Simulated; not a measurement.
# Te²⁺ in [Kr] 4d10 5s2 5p2: an all-electron calculation

Aim: the levels, the sizes of the orbitals and the parts of the energy of the tellurium ion Te2+.

The numbers are computed with a radial shooting solver on a logarithmic mesh, Libxc functionals (scalar-relativistic Kohn-Sham, PBE, spin-polarised, spherical densities, finite nucleus; open shells are filled with parallel spins first), except any that are marked as measured or tabulated.

**What was measured.**

From NIST: ionisation energy of Te²⁺ 27.84 ± 0.04 eV.

The runs below are set against these values where they give the same quantity.

## Step 1: What is computed

- element: tellurium (Z = 52)
- charge: +2
- electrons: 50
- configuration: [Kr] 4d10 5s2 5p2
- nuclear rms radius: 4.7423 fm

Outer shells as boxes (Hund's rule):

Te²⁺
```
[Kr] core
4d [↑↓][↑↓][↑↓][↑↓][↑↓]
5s [↑↓]
5p [↑ ][↑ ][  ]
```

In the logs a row gives level, spin channel, occupation and eigenvalue; Etot, Ekin, Encl (electron-nucleus), Eh (Hartree) and Exc are energies, all in hartree; err is the last residual, it the number of iterations.

## Step 2: The calculation

Input:

```text
Z 52
configuration [Kr] 4d10 5s2 5p2 6s0 4f0 5d0 6p0
relativity scalar-relativistic
functional pbe,pbe
spin polarised
nucleus finite rms 4.7423 fm
c 137.035999084
```

The program printed:

```text
1s      1   1.0000       -1162.99021689
2s      1   1.0000        -178.95367660
2p      1   3.0000        -160.72501058
3s      1   1.0000         -36.18556424
3p      1   3.0000         -30.25926488
3d      1   5.0000         -21.29750011
4s      1   1.0000          -6.75395293
4p      1   3.0000          -4.91737899
4d      1   5.0000          -2.24294226
5s      1   1.0000          -1.22859011
5p      1   2.0000          -0.84733720
6s      1   0.0000          -0.39362460
4f      1   0.0000          -0.19075691
5d      1   0.0000          -0.39733546
6p      1   0.0000          -0.29353190
1s      2   1.0000       -1162.98774297
2s      2   1.0000        -178.95270126
2p      2   3.0000        -160.72306080
3s      2   1.0000         -36.18347056
3p      2   3.0000         -30.25686504
3d      2   5.0000         -21.29524179
4s      2   1.0000          -6.74874331
4p      2   3.0000          -4.91177381
4d      2   5.0000          -2.23265623
5s      2   1.0000          -1.16583094
5p      2   0.0000          -0.78101609
6s      2   0.0000          -0.35750957
4f      2   0.0000          -0.15641103
5d      2   0.0000          -0.34554584
6p      2   0.0000          -0.26222133
Etot -6793.289910743123
Ekin 7117.312949232351
Encl -16397.76283058312
Eh 2662.1435488230436
Exc -174.98357821539594
err 9.86753371286432e-10
it 15
```

## Step 3: Shells

From the orbitals of this run (lengths in bohr):

| level | occupation | energy (eV) | <r> | outermost maximum (interpolated) | 90 % within | nodes |
| --- | --- | --- | --- | --- | --- | --- |
| 1s up | 1 | -31647 | 0.02781 | 0.0179 | 0.0500 | 0 |
| 1s down | 1 | -31647 | 0.02781 | 0.0179 | 0.0500 | 0 |
| 2s up | 1 | -4869.6 | 0.1199 | 0.101 | 0.185 | 1 |
| 2s down | 1 | -4869.6 | 0.1199 | 0.101 | 0.185 | 1 |
| 2p up | 3 | -4373.6 | 0.1048 | 0.0812 | 0.170 | 0 |
| 2p down | 3 | -4373.5 | 0.1048 | 0.0812 | 0.170 | 0 |
| 3s up | 1 | -984.66 | 0.3221 | 0.293 | 0.473 | 2 |
| 3s down | 1 | -984.60 | 0.3221 | 0.293 | 0.473 | 2 |
| 3p up | 3 | -823.40 | 0.3202 | 0.286 | 0.481 | 1 |
| 3p down | 3 | -823.33 | 0.3202 | 0.286 | 0.481 | 1 |
| 3d up | 5 | -579.53 | 0.2968 | 0.238 | 0.467 | 0 |
| 3d down | 5 | -579.47 | 0.2968 | 0.238 | 0.466 | 0 |
| 4s up | 1 | -183.78 | 0.7645 | 0.701 | 1.10 | 3 |
| 4s down | 1 | -183.64 | 0.7644 | 0.701 | 1.10 | 3 |
| 4p up | 3 | -133.81 | 0.8210 | 0.738 | 1.20 | 2 |
| 4p down | 3 | -133.66 | 0.8204 | 0.738 | 1.20 | 2 |
| 4d up | 5 | -61.034 | 0.9704 | 0.811 | 1.49 | 1 |
| 4d down | 5 | -60.754 | 0.9653 | 0.810 | 1.48 | 1 |
| 5s up | 1 | -33.432 | 1.979 | 1.76 | 2.85 | 4 |
| 5s down | 1 | -31.724 | 1.969 | 1.74 | 2.85 | 4 |
| 5p up | 2 | -23.057 | 2.332 | 2.05 | 3.40 | 3 |
| 5p down | 0 | -21.253 | 2.347 | 2.03 | 3.44 | 3 |
| 5d up | 0 | -10.812 | 3.462 | 2.94 | 5.14 | 2 |
| 6s up | 0 | -10.711 | 4.495 | 4.24 | 6.35 | 5 |

The radial density on a logarithmic grid:

| r (bohr) | 4πr²ρ (e/bohr) |
| --- | --- |
| 0.00112 | 2.214 |
| 0.00174 | 4.685 |
| 0.00272 | 9.687 |
| 0.00426 | 18.90 |
| 0.00667 | 33.70 |
| 0.0104 | 52.29 |
| 0.0162 | 65.91 |
| 0.0254 | 64.69 |
| 0.0397 | 58.64 |
| 0.0622 | 75.42 |
| 0.0973 | 84.87 |
| 0.152 | 61.84 |
| 0.236 | 72.00 |
| 0.370 | 44.09 |
| 0.579 | 23.73 |
| 0.907 | 22.12 |
| 1.42 | 6.689 |
| 2.20 | 2.487 |
| 3.45 | 0.4323 |
| 5.40 | 0.01103 |

Slater integrals of the outer shells (eV):

| integral | shells | value |
| --- | --- | --- |
| F0 | 5p, 5p | 10.511 |
| F2 | 5p, 5p | 5.714 |
| F0 | 5p, 5s | 11.302 |
| G1 | 5p, 5s | 7.522 |
| F0 | 5p, 4d | 13.102 |
| F2 | 5p, 4d | 3.651 |
| G1 | 5p, 4d | 1.190 |
| G3 | 5p, 4d | 1.087 |
| F0 | 5p, 4p | 13.328 |
| F2 | 5p, 4p | 3.072 |

X-ray form factor f at sin θ/λ (1/Å): 0.05: 49.28, 0.15: 44.66, 0.25: 38.87, 0.4: 31.43, 0.6: 24.23, 1: 16.98, 1.5: 11.71.

## Step 4: Results

| quantity | value |
| --- | --- |
| total energy | -6793.28991 hartree |
| exchange-correlation share of it | 2.58 % |
| −T/E | 1.0477 |
| highest occupied level | 5p up, -23.057 eV |
| most extended occupied level | 5p up, <r> = 2.33 bohr |
| radius at density 0.001 e/bohr³ | 3.91 bohr |
| maxima of the radial density | 4 |
| ionisation energy, NIST | 27.84 (exp.) eV |

The radial density shows 4 maxima for 5 occupied principal shells; where shells overlap, one shows as a shoulder or not at all. −T/E is 1.048: with relativity the kinetic term as defined here no longer equals −E. Minus the highest eigenvalue, 23.057 eV, is 83 % of the tabulated ionisation energy (27.84 eV); the potential of a semilocal functional falls off too fast, so its top eigenvalue is too shallow. Open shells are spherical and high-spin; term and fine-structure splittings are not resolved. Spin-orbit splitting is averaged out at the scalar-relativistic level.

Cost: the run behind this needed 0.26 s of wall time on one thread (processor not recorded).
